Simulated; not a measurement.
# AlGaN2: one atom moved over a plane

The task, for AlGaN2: map the energy of atom 3 (N) over a plane.

Program: an electronic-structure code. Level of theory: DFT r2SCAN, scalar-relativistic, plane waves, PAW. These are calculated values, not measurements.

## Step 1: The system as given

It takes space group P-4m2 (No. 115, tetragonal). Conventional cell: a = 3.141 Å, b = 3.141 Å, c = 4.424 Å, α = 90.00°, β = 90.00°, γ = 90.00°. Around Al (site symmetry -4m2) lie 4 N at 1.89 Å. Ga (site symmetry -4m2) has 4 N at 1.95 Å as nearest neighbours. N (site symmetry 2mm) has 2 Al at 1.89 Å and 2 Ga at 1.95 Å as nearest neighbours.

Coordinates:

```
CELL_PARAMETERS angstrom
3.14088 0.00000 0.00000
0.00000 3.14088 0.00000
0.00000 0.00000 4.42384
ATOMIC_POSITIONS crystal
Al 0.50000 0.50000 0.50000
Ga 0.00000 0.00000 0.00000
N 0.50000 0.00000 0.73826
N 0.00000 0.50000 0.26174
```

It goes back to an entry of the Materials Project, which need not be the stable form.

No relaxation comes first: the listed cell is the starting point.

## Step 2: Zero of energy

Reference values: F = -5104.8075 eV; pressure -0.37 GPa; largest force 0.093 eV/Å; gap on the mesh 3.35 eV. It was computed beforehand with the settings of the runs below.

## Step 3: The scan: one atom moved over a plane

Atom 3 (N) is moved by p along (0.707, 0.707, 0.000) and q along (0.000, 0.000, 1.000) (Å), all else fixed; its images in the other cells move with it. Points alike by symmetry are run once.

## Step 4: Point p = -0.300, q = -0.300

Input file input.yaml:

```yaml
crystal:
  lattice:
    - [3.1408770487, 0.0, 0.0]
    - [0.0, 3.1408770487, 0.0]
    - [0.0, 0.0, 4.42383794]
  atoms:
    - { symbol: Al, position: [0.5, 0.5, 0.5] }
    - { symbol: Ga, position: [0.0, 0.0, 0.0] }
    - { symbol: "N", position: [0.432460892, -0.067539108, 0.6704503909] }
    - { symbol: "N", position: [0.0, 0.5, 0.26173519] }
basis:
  ecutwfc: 500
kpoints:
  mp_grid: { grid: [8, 8, 6] }
hamiltonian:
  xc: r2scan
scf:
  occupations: { method: gaussian, width: 0.05 }
output:
  forces: true
  stress: true
  eigenvalues: true
  write_density: true
  write_potential: true
  elf: true
  volumetric_format: npy
```

On the command line:

```sh
dft run input.yaml --threads 1 --pin off --max-ram 2560MiB --backend cpu --events-out ev --progress --plain --runs-dir out
```

The program printed:

```text
Warning: RAYON_NUM_THREADS=1 ignored (pool sized by the plan → 1); use --threads N
Engine: dft, x86_64-unknown-linux-gnu
Pseudopotentials: kind: paw
Pseudopotential: Al, paw, valence charge 3, recommended cutoff 500 eV (meta_gga), Al.paw
Pseudopotential: Ga, paw, valence charge 13, recommended cutoff 500 eV (meta_gga), Ga.paw
Pseudopotential: N, paw, valence charge 5, recommended cutoff 500 eV (meta_gga), N.paw
Functional definition: r2SCAN
  parameter k0 = 0.174
  parameter k1 = 0.065
  parameter a1 = 4.9479
  exchange = r2scan_x(k0 = k0, k1 = k1, a1 = a1)
  correlation = r2scan_c
Crystal: 4 atoms, lattice volume = 43.642 Å³
Basis set: ecut = 500 eV, 1093 PW (Γ), exchange–correlation on 96×96×144 points (64 copies of the dense FFT grid, shifted against one another)
Bands: 17, of which v1, the nominal top of the filled ones, is band 13 counted from 1 (12 counted from 0)
Symmetry: 1 space group operations
Space group: P1 (ITA 1), of the structure as read, at distance tolerance 3.5e-5 Å
k-points: 196 of 384 (time reversal used)
Non-local potential: Al, projectors of the file, l = 0: 2, l = 1: 2, l = 2: 1
Non-local potential: Ga, projectors of the file, l = 0: 2, l = 1: 2, l = 2: 3, l = 3: 1
Non-local potential: N, projectors of the file, l = 0: 2, l = 1: 2, l = 2: 1
PAW form: soft (Blöchl's): semilocal exchange-correlation on the pseudo side does not see the compensation charge
PAW frozen core: Al, regenerated for the run's functional (the file was generated under x = pbe(κ = 0.804, μ = 0.2195149727645171), c = pbe(β = 0.06672455060314922))
PAW frozen core: Ga, regenerated for the run's functional (the file was generated under x = pbe(κ = 0.804, μ = 0.2195149727645171), c = pbe(β = 0.06672455060314922))
PAW frozen core: N, regenerated for the run's functional (the file was generated under x = pbe(κ = 0.804, μ = 0.2195149727645171), c = pbe(β = 0.06672455060314922))
PAW one-centre angular grid: Al, 302 points (default); XC on 160 Gauss nodes
PAW one-centre angular grid: Ga, 590 points (default); XC on 160 Gauss nodes
PAW one-centre angular grid: N, 302 points (default); XC on 160 Gauss nodes
Initial density: superposition of atomic densities (neutral atoms: chi_scale 0, normalization atom), corrected by the library's trained network
Initial wavefunctions: pseudopotential atomic-orbital guess
Functional: x = r2scan, c = r2scan; τ floored in thin density (d = 2e-4 eV/Å³)
SCF iter   1: F=—  HF=-5102.825453 eV  |F-HF|=—  |Δ(HF+E_count)|=         —  Δρ=9.86e-3  dr2=2.30e-2  dr2_τ=2.86e-1  ethr=1.77e-3  ⟨swp⟩=5.4  Hψ=17177  notcnv=0
preconditioner: auto → none  [insulator: Δε(μ)=2.429 eV  Ē_g=16.275 eV  σ=0.050 eV  W_gap=1.00  n_scr=14 (ndim 8)  ℏωp=28.7 eV  f_vac=0.000  D(μ)=0.00/eV (n_scr^D=0)  ε∞_Penn≈4.1]
SCF iter   2: F=—  HF=-5102.925313 eV  |F-HF|=—  |Δ(HF+E_count)|=   9.99e-2  Δρ=4.44e-3  dr2=3.70e-3  dr2_τ=2.18e-4  ethr=8.85e-5  ⟨swp⟩=2.0  Hψ=8232  notcnv=0
SCF iter   3: F=—  HF=-5102.925527 eV  |F-HF|=—  |Δ(HF+E_count)|=   2.13e-4  Δρ=2.41e-3  dr2=8.94e-4  dr2_τ=4.15e-5  ethr=1.42e-5  ⟨swp⟩=2.2  Hψ=4757  notcnv=0
SCF iter   4: F=—  HF=-5102.925672 eV  |F-HF|=—  |Δ(HF+E_count)|=   1.46e-4  Δρ=7.75e-4  dr2=3.73e-4  dr2_τ=4.92e-5  ethr=3.44e-6  ⟨swp⟩=2.0  Hψ=5574  notcnv=0
SCF iter   5: F=—  HF=-5102.925559 eV  |F-HF|=—  |Δ(HF+E_count)|=   1.14e-4  Δρ=1.50e-4  dr2=1.06e-5  dr2_τ=6.38e-7  ethr=1.44e-6  ⟨swp⟩=2.6  Hψ=5480  notcnv=0
SCF iter   6: F=—  HF=-5102.925556 eV  |F-HF|=—  |Δ(HF+E_count)|=   2.85e-6  Δρ=6.98e-5  dr2=2.12e-6  dr2_τ=2.20e-7  ethr=4.09e-8  ⟨swp⟩=2.0  Hψ=5178  notcnv=0
SCF iter   7: F=—  HF=-5102.925556 eV  |F-HF|=—  |Δ(HF+E_count)|=   1.69e-7  Δρ=3.59e-5  dr2=5.73e-7  dr2_τ=3.17e-8  ethr=8.14e-9  ⟨swp⟩=2.1  Hψ=4174  notcnv=0
SCF iter   8: F=-5102.925556 eV  HF=-5102.925556 eV  |F-HF|=4.85e-10  |Δ(HF+E_count)|=   6.04e-8  Δρ=4.24e-6  dr2=3.99e-9  dr2_τ=6.15e-10  ethr=3.85e-10  ⟨swp⟩=6.0  Hψ=20800  notcnv=0
SCF 1 converged in 8 iterations: F = -5102.925556 eV  dr2 = 3.99e-9
SCF converged after 8 iterations
Free energy (F): -5102.925556 eV
Harris-Foulkes:  -5102.925556 eV  (|F-HF|=4.85e-10)
Internal energy: -5102.925556 eV  (E = F + TS)
E sigma→0 (E₀):  -5102.925556 eV
Fermi energy:    9.778600 eV
--- Per-component energies (eV) ---
  E_band       = -17.284409
  E_kinetic    = 409.876375
  E_local      = -2397.738871  (includes V_loc(G=0)·N_el)
  E_nonlocal   = 532.388842
  E_hartree    = 1081.590567
  E_xc         = -220.786766
  E_vxc        = -262.951937  (∫ρ·V_xc dr)
  E_paw        = -2740.337391  (= ΣΔE_a)
  E_vpaw       = -476.322248  (= ΣTr[D̂ρ^β])
  E_aug_tail   = -0.000011  (compensation charges beyond the density's cutoff)
  E_vtau       = 14.282647  (kinetic-family band-sum trace: ∫τ·v_τ [+ j·A + Jᵃ·Aᵃ] dr)
  E_ewald      = -1767.145994
  E_core_change = -0.772307  (= ΣΔE_core)
  E_smearing   = -0.000000  (= −TS)
  E_closure    = -0.000000  (closes the sum)
  Σ components = -5102.925556   (vs F -5102.925556, Δ=0.00e0)
--- Forces (eV/Å), atoms counted from 1 ---
  atom   1  Al     0.61341336    -7.96367649    -4.43288974
  atom   2  Ga    -0.22029029    -0.54299112    -0.90778748
  atom   3  N      0.18430949     9.09871118     7.26216248
  atom   4  N     -0.57743193    -0.59200293    -1.92146860
  max |Σ_I F_I| component: 4.06e-5 eV/Å
--- Stress (GPa, compression-positive) ---
        0.410670      -6.055642      -0.406920
       -6.055901      31.468975      19.965479
       -0.407025      19.965498       5.540359
  P = ⅓ Tr σ = 12.4733 GPa (124.733 kbar)
--- Band table (eV; the first three rows and the last of 196) ---
  k-point 0: bands = ["-8.2347", "-6.5184", "-5.6328", "-5.5958", "-5.5716", "-5.4981", "-4.4987", "2.3287", "5.4737", "5.8339", "7.1437", "7.7782", "8.5386", "11.0186", "13.0211", "16.5843", "19.2153"]
  k-point 1: bands = ["-8.1266", "-6.5383", "-5.6343", "-5.5956", "-5.5707", "-5.4981", "-4.7274", "2.5936", "5.5835", "5.9384", "6.8313", "7.6418", "8.3007", "11.4995", "13.3103", "16.6619", "19.0549"]
  k-point 2: bands = ["-7.8574", "-6.6120", "-5.6370", "-5.5890", "-5.5678", "-5.4978", "-5.1869", "3.1782", "5.8275", "6.0725", "6.3237", "7.3051", "7.8669", "12.6199", "13.8726", "16.7131", "18.0738"]
  k-point 195: bands = ["-6.8426", "-6.4675", "-5.6747", "-5.5460", "-5.4365", "-4.4951", "-4.0943", "3.1419", "3.3130", "3.9632", "4.7383", "5.2401", "5.4819", "13.9197", "14.4925", "16.4178", "18.3981"]
```

Wall time 19 s (1 thread of Intel Xeon 6975P-C (Granite Rapids), shared host); peak memory 0.61 GiB.

Density in a lattice plane of the grid's cell (edges 3.14 and 4.42 Å, at 0.500 of the third edge), which holds Al and N.

Values in e/Å³, 12 rows by 8 columns:
```
0.11 0.10 0.07 0.05 0.05 0.05 0.07 0.10
0.07 0.07 0.07 0.08 0.09 0.08 0.07 0.06
0.05 0.07 0.10 0.15 0.15 0.12 0.08 0.06
0.06 0.08 0.13 0.17 0.15 0.13 0.10 0.07
0.12 0.13 0.14 0.10 0.07 0.08 0.13 0.13
0.36 0.33 0.22 0.07 0.06 0.08 0.23 0.34
1.33 0.99 0.51 0.15 0.07 0.16 0.52 1.01
3.35 2.46 0.87 0.29 0.14 0.30 0.87 2.45
3.42 3.05 0.91 0.28 0.15 0.28 0.89 2.99
2.63 1.72 0.55 0.17 0.09 0.17 0.54 1.71
0.83 0.58 0.24 0.09 0.06 0.09 0.25 0.58
0.24 0.20 0.11 0.05 0.04 0.06 0.12 0.21
```
Columns run along the first of these edges and rows up along the second, over one cell in 8 and 12 even steps from the bottom left corner. Atoms in the plane (fractional): Al at (0.50, 0.50), N at (0.00, 0.26).

ELF in the same plane.

Ten even steps from ' ' (0.01) to '@' (0.90):
```
::::::..                    ....::::
....                          ......
                                    
            ..............          
        ........::::::......        
        ......................      
        ......                      
........                    ........
==----::..                ..::======
####**++==..              --++######
@@%%%%%%##++::          ::**%%@@@@@@
@@@@@@@@@@%%++..      ..**%%@@@@@@@@
##%%@@@@@@@@%%++..  ..++%%@@@@@@@@%%
..==##@@@@@@%%**::..::**%%@@@@@@##--
  ::**%%@@@@%%++::..::++##%%@@%%**::
--==##%%%%%%**==......==**%%%%%%##==
####%%%%##**++--..  ..::++**##%%%%##
%%%%%%##**++--..      ..--++**##%%%%
####**++==::..          ..--==++**##
++====--::..              ..::--==++
```
Columns run along the first of these edges and rows up along the second, over one cell in 18 and 20 even steps from the bottom left corner. Atoms in the plane (fractional): Al at (0.50, 0.50), N at (0.00, 0.26).

Both are smooth fields of the valence electrons: close to the nuclei they are not physical.

Maxima of ELF outside the ion cores: 0.90 on the N–Al line, 0.7 Å from N; 0.84 on the N–Ga line, 0.7 Å from N; 0.83 in the shell around N, 0.7 Å from N.

## Step 5: At p = -0.300, q = 0.000

input.yaml, as its differences from that of step 4:

```diff
@@ -8,3 +8,3 @@
     - { symbol: Ga, position: [0.0, 0.0, 0.0] }
-    - { symbol: "N", position: [0.432460892, -0.067539108, 0.6704503909] }
+    - { symbol: "N", position: [0.432460892, -0.067539108, 0.73826481] }
     - { symbol: "N", position: [0.0, 0.5, 0.26173519] }
```

On the command line:

```sh
dft run input.yaml --threads 1 --pin off --max-ram 2560MiB --backend cpu --events-out ev --progress --plain --runs-dir out
```

The program printed:

```text
Warning: RAYON_NUM_THREADS=1 ignored (pool sized by the plan → 1); use --threads N
[... 11 set-up lines as earlier in the session ...]
Crystal: 4 atoms, lattice volume = 43.642 Å³
Basis set: ecut = 500 eV, 1093 PW (Γ), exchange–correlation on 96×96×144 points (64 copies of the dense FFT grid, shifted against one another)
Bands: 17, of which v1, the nominal top of the filled ones, is band 13 counted from 1 (12 counted from 0)
[... 2 set-up lines as earlier in the session ...]
k-points: 196 of 384 (time reversal used)
[... 13 set-up lines as earlier in the session ...]
SCF iter   1: F=—  HF=-5103.995207 eV  |F-HF|=—  |Δ(HF+E_count)|=         —  Δρ=9.87e-3  dr2=2.56e-2  dr2_τ=2.62e-1  ethr=1.77e-3  ⟨swp⟩=5.4  Hψ=17106  notcnv=0
preconditioner: auto → none  [insulator: Δε(μ)=2.930 eV  Ē_g=16.595 eV  σ=0.050 eV  W_gap=1.00  n_scr=14 (ndim 8)  ℏωp=28.7 eV  f_vac=0.000  D(μ)=0.00/eV (n_scr^D=0)  ε∞_Penn≈4.0]
SCF iter   2: F=—  HF=-5104.094269 eV  |F-HF|=—  |Δ(HF+E_count)|=   9.91e-2  Δρ=4.40e-3  dr2=4.54e-3  dr2_τ=2.09e-4  ethr=9.86e-5  ⟨swp⟩=2.1  Hψ=8246  notcnv=0
SCF iter   3: F=—  HF=-5104.094179 eV  |F-HF|=—  |Δ(HF+E_count)|=   8.98e-5  Δρ=2.66e-3  dr2=1.13e-3  dr2_τ=6.36e-5  ethr=1.74e-5  ⟨swp⟩=2.0  Hψ=6098  notcnv=0
SCF iter   4: F=—  HF=-5104.094205 eV  |F-HF|=—  |Δ(HF+E_count)|=   2.52e-5  Δρ=6.70e-4  dr2=2.28e-4  dr2_τ=5.50e-5  ethr=4.36e-6  ⟨swp⟩=2.0  Hψ=5511  notcnv=0
SCF iter   5: F=—  HF=-5104.094152 eV  |F-HF|=—  |Δ(HF+E_count)|=   5.28e-5  Δρ=1.84e-4  dr2=1.57e-5  dr2_τ=1.85e-6  ethr=8.77e-7  ⟨swp⟩=2.2  Hψ=5623  notcnv=0
SCF iter   6: F=—  HF=-5104.094148 eV  |F-HF|=—  |Δ(HF+E_count)|=   4.07e-6  Δρ=6.22e-5  dr2=1.09e-6  dr2_τ=1.43e-7  ethr=6.05e-8  ⟨swp⟩=2.0  Hψ=4337  notcnv=0
SCF iter   7: F=—  HF=-5104.094148 eV  |F-HF|=—  |Δ(HF+E_count)|=   7.46e-8  Δρ=3.42e-5  dr2=4.89e-7  dr2_τ=2.79e-8  ethr=4.18e-9  ⟨swp⟩=2.0  Hψ=5076  notcnv=0
SCF iter   8: F=-5104.094148 eV  HF=-5104.094148 eV  |F-HF|=8.53e-9  |Δ(HF+E_count)|=   5.33e-8  Δρ=7.14e-6  dr2=1.85e-8  dr2_τ=2.06e-10  ethr=3.85e-10  ⟨swp⟩=6.0  Hψ=20327  notcnv=0
SCF 1 converged in 8 iterations: F = -5104.094148 eV  dr2 = 1.85e-8
SCF converged after 8 iterations
Free energy (F): -5104.094148 eV
Harris-Foulkes:  -5104.094148 eV  (|F-HF|=8.53e-9)
Internal energy: -5104.094148 eV  (E = F + TS)
E sigma→0 (E₀):  -5104.094148 eV
Fermi energy:    9.886935 eV
--- Per-component energies (eV) ---
  E_band       = -13.417972
  E_kinetic    = 408.460120
  E_local      = -2479.284599  (includes V_loc(G=0)·N_el)
  E_nonlocal   = 531.055185
  E_hartree    = 1125.165958
  E_xc         = -220.802020
  E_vxc        = -263.046140  (∫ρ·V_xc dr)
  E_paw        = -2739.507460  (= ΣΔE_a)
  E_vpaw       = -475.211159  (= ΣTr[D̂ρ^β])
  E_aug_tail   = -0.000009  (compensation charges beyond the density's cutoff)
  E_vtau       = 14.279456  (kinetic-family band-sum trace: ∫τ·v_τ [+ j·A + Jᵃ·Aᵃ] dr)
  E_ewald      = -1728.409016
  E_core_change = -0.772307  (= ΣΔE_core)
  E_smearing   = -0.000000  (= −TS)
  E_closure    = 0.000000  (closes the sum)
  Σ components = -5104.094148   (vs F -5104.094148, Δ=0.00e0)
--- Forces (eV/Å), atoms counted from 1 ---
  atom   1  Al    -0.35247546    -2.71984746    -1.01616783
  atom   2  Ga    -2.08245888    -0.21983367     0.89558731
  atom   3  N      2.97875548     3.49322523     0.24617377
  atom   4  N     -0.54381323    -0.55354076    -0.12558854
  max |Σ_I F_I| component: 7.91e-6 eV/Å
--- Stress (GPa, compression-positive) ---
        2.587499      -3.568164      -6.417013
       -3.568248       3.744619       8.493393
       -6.417001       8.493384       8.770854
  P = ⅓ Tr σ = 5.0343 GPa (50.343 kbar)
--- Band table (eV; the first three rows and the last of 196) ---
  k-point 0: bands = ["-8.2151", "-6.6519", "-5.2933", "-5.2897", "-5.2367", "-5.0967", "-4.1436", "2.4550", "5.7955", "5.8395", "7.6137", "8.1242", "8.3958", "11.3781", "12.3037", "16.5151", "19.3978"]
  k-point 1: bands = ["-8.0977", "-6.7077", "-5.2951", "-5.2874", "-5.2340", "-5.0967", "-4.3582", "2.7773", "5.9028", "5.9632", "7.2204", "7.9384", "8.0871", "11.9692", "12.6313", "16.5974", "19.2750"]
  k-point 2: bands = ["-7.7803", "-6.9007", "-5.2984", "-5.2778", "-5.2213", "-5.0965", "-4.7727", "3.5387", "6.0002", "6.3045", "6.4663", "7.5057", "7.6154", "13.0389", "13.4143", "16.7723", "18.3167"]
  k-point 195: bands = ["-6.7898", "-6.6114", "-5.2938", "-5.1377", "-5.1040", "-3.9242", "-3.8275", "2.8411", "3.6408", "4.0281", "4.5842", "5.1957", "5.3818", "14.3036", "14.5504", "18.0125", "19.6655"]
```

Run time: 18 s. Hardware: 1 thread of Intel Xeon 6975P-C (Granite Rapids), shared host; peak memory 0.6 GiB.

Density in a lattice plane of the grid's cell (edges 3.14 and 4.42 Å, at 0.500 of the third edge), which holds Al and N.

Values in e/Å³, 12 rows by 8 columns:
```
0.10 0.09 0.07 0.06 0.06 0.06 0.07 0.09
0.06 0.07 0.09 0.11 0.11 0.09 0.07 0.06
0.05 0.07 0.11 0.17 0.18 0.14 0.08 0.06
0.06 0.08 0.13 0.17 0.16 0.14 0.10 0.07
0.13 0.14 0.14 0.09 0.07 0.08 0.13 0.14
0.38 0.34 0.23 0.08 0.06 0.08 0.25 0.35
1.33 1.00 0.52 0.16 0.07 0.16 0.54 1.01
3.30 2.44 0.88 0.30 0.14 0.30 0.88 2.42
3.44 3.02 0.90 0.28 0.15 0.28 0.89 2.96
2.73 1.74 0.54 0.17 0.09 0.17 0.54 1.73
0.84 0.58 0.24 0.09 0.05 0.09 0.24 0.59
0.24 0.20 0.11 0.06 0.04 0.06 0.11 0.20
```
Columns run along the first of these edges and rows up along the second, over one cell in 8 and 12 even steps from the bottom left corner. Atoms in the plane (fractional): Al at (0.50, 0.50), N at (0.00, 0.26).

ELF in the same plane.

Values, 12 rows by 8 columns:
```
0.14 0.08 0.04 0.04 0.05 0.04 0.05 0.11
0.05 0.05 0.07 0.12 0.14 0.11 0.06 0.05
0.04 0.06 0.14 0.23 0.25 0.19 0.11 0.05
0.06 0.08 0.13 0.16 0.12 0.12 0.11 0.08
0.28 0.19 0.08 0.02 0.02 0.01 0.12 0.31
0.68 0.63 0.36 0.00 0.04 0.01 0.51 0.73
0.82 0.86 0.83 0.15 0.02 0.15 0.86 0.87
0.45 0.81 0.89 0.62 0.06 0.61 0.88 0.80
0.04 0.66 0.84 0.58 0.12 0.56 0.82 0.63
0.61 0.76 0.72 0.35 0.07 0.34 0.71 0.76
0.77 0.70 0.45 0.11 0.03 0.12 0.48 0.72
0.47 0.33 0.11 0.03 0.02 0.04 0.16 0.39
```
Columns run along the first of these edges and rows up along the second, over one cell in 8 and 12 even steps from the bottom left corner. Atoms in the plane (fractional): Al at (0.50, 0.50), N at (0.00, 0.26).

Both are smooth fields of the valence electrons: close to the nuclei they are not physical.

Outside the cores ELF peaks at 0.90 on the N–Al line, 0.7 Å from N; 0.84 on the N–Ga line, 0.7 Å from N; 0.83 in the shell around N, 0.7 Å from N.

## Step 6: p = -0.300, q = 0.300

input.yaml, as its differences from that of step 5:

```diff
@@ -8,3 +8,3 @@
     - { symbol: Ga, position: [0.0, 0.0, 0.0] }
-    - { symbol: "N", position: [0.432460892, -0.067539108, 0.73826481] }
+    - { symbol: "N", position: [0.432460892, -0.067539108, 0.8060792291] }
     - { symbol: "N", position: [0.0, 0.5, 0.26173519] }
@@ -22,5 +22 @@
   eigenvalues: true
-  write_density: true
-  write_potential: true
-  elf: true
-  volumetric_format: npy
```

On the command line:

```sh
dft run input.yaml --threads 1 --pin off --max-ram 2560MiB --backend cpu --events-out ev --progress --plain --runs-dir out
```

The program printed (excerpt; [...] marks lines left out):

```text
Warning: RAYON_NUM_THREADS=1 ignored (pool sized by the plan → 1); use --threads N
[...]
[... 5 set-up lines as earlier in the session ...]
[...]
Crystal: 4 atoms, lattice volume = 43.642 Å³
[...]
  atom   4  N     -0.59775112    -0.60948238     1.76521903
[...]
--- Stress (GPa, compression-positive) ---
       27.701644      -5.544647     -18.922633
       -5.544674      -0.201842       1.853291
      -18.922610       1.853331      10.349177
  P = ⅓ Tr σ = 12.6163 GPa (126.163 kbar)
--- Band table (eV; the first three rows and the last of 196) ---
  k-point 0: bands = ["-8.4972", "-6.8934", "-5.2042", "-5.0722", "-5.0393", "-4.8311", "-3.6104", "2.7162", "5.6273", "6.0299", "7.8317", "8.3340", "8.7265", "11.4495", "12.0772", "16.5340", "19.2732"]
[...]
```

Run time: 17 s. Hardware: 1 thread of Intel Xeon 6975P-C (Granite Rapids), shared host; peak memory 0.62 GiB.

## Step 7: At p = 0.000, q = -0.300

input.yaml, as its differences from that of step 6:

```diff
@@ -8,3 +8,3 @@
     - { symbol: Ga, position: [0.0, 0.0, 0.0] }
-    - { symbol: "N", position: [0.432460892, -0.067539108, 0.8060792291] }
+    - { symbol: "N", position: [0.5, 0.0, 0.6704503909] }
     - { symbol: "N", position: [0.0, 0.5, 0.26173519] }
```

On the command line:

```sh
dft run input.yaml --threads 1 --pin off --max-ram 2560MiB --backend cpu --events-out ev --progress --plain --runs-dir out
```

The program printed (excerpt; [...] marks lines left out):

```text
[...]
SCF converged after 8 iterations
Free energy (F): -5103.939892 eV
[...]
E sigma→0 (E₀):  -5103.939892 eV
Fermi energy:    9.769947 eV
[...]
--- Forces (eV/Å), atoms counted from 1 ---
  atom   1  Al     0.00000000     0.00000000    -2.41923434
  atom   2  Ga     0.00000000     0.00000000    -1.19055247
  atom   3  N      0.00000000     0.00000000     5.45862924
  atom   4  N      0.00000000     0.00000000    -1.84884777
[...]
--- Stress (GPa, compression-positive) ---
       -0.785962       0.000000       0.000000
        0.000000      20.482756       0.000000
        0.000000       0.000000      -3.111299
  P = ⅓ Tr σ = 5.5285 GPa (55.285 kbar)
--- Band table (eV; the first three rows and the last of 100) ---
  k-point 0: bands = ["-8.1913", "-6.5004", "-5.6032", "-5.5571", "-5.5420", "-5.4699", "-4.4982", "2.4095", "5.3083", "5.8222", "7.2532", "7.8461", "8.4595", "11.0804", "13.0129", "16.5868", "19.3258"]
[...]
```

It took 10 s on 1 thread of Intel Xeon 6975P-C (Granite Rapids), shared host; peak memory 0.54 GiB.

(Part 1 of 2 ends here.)
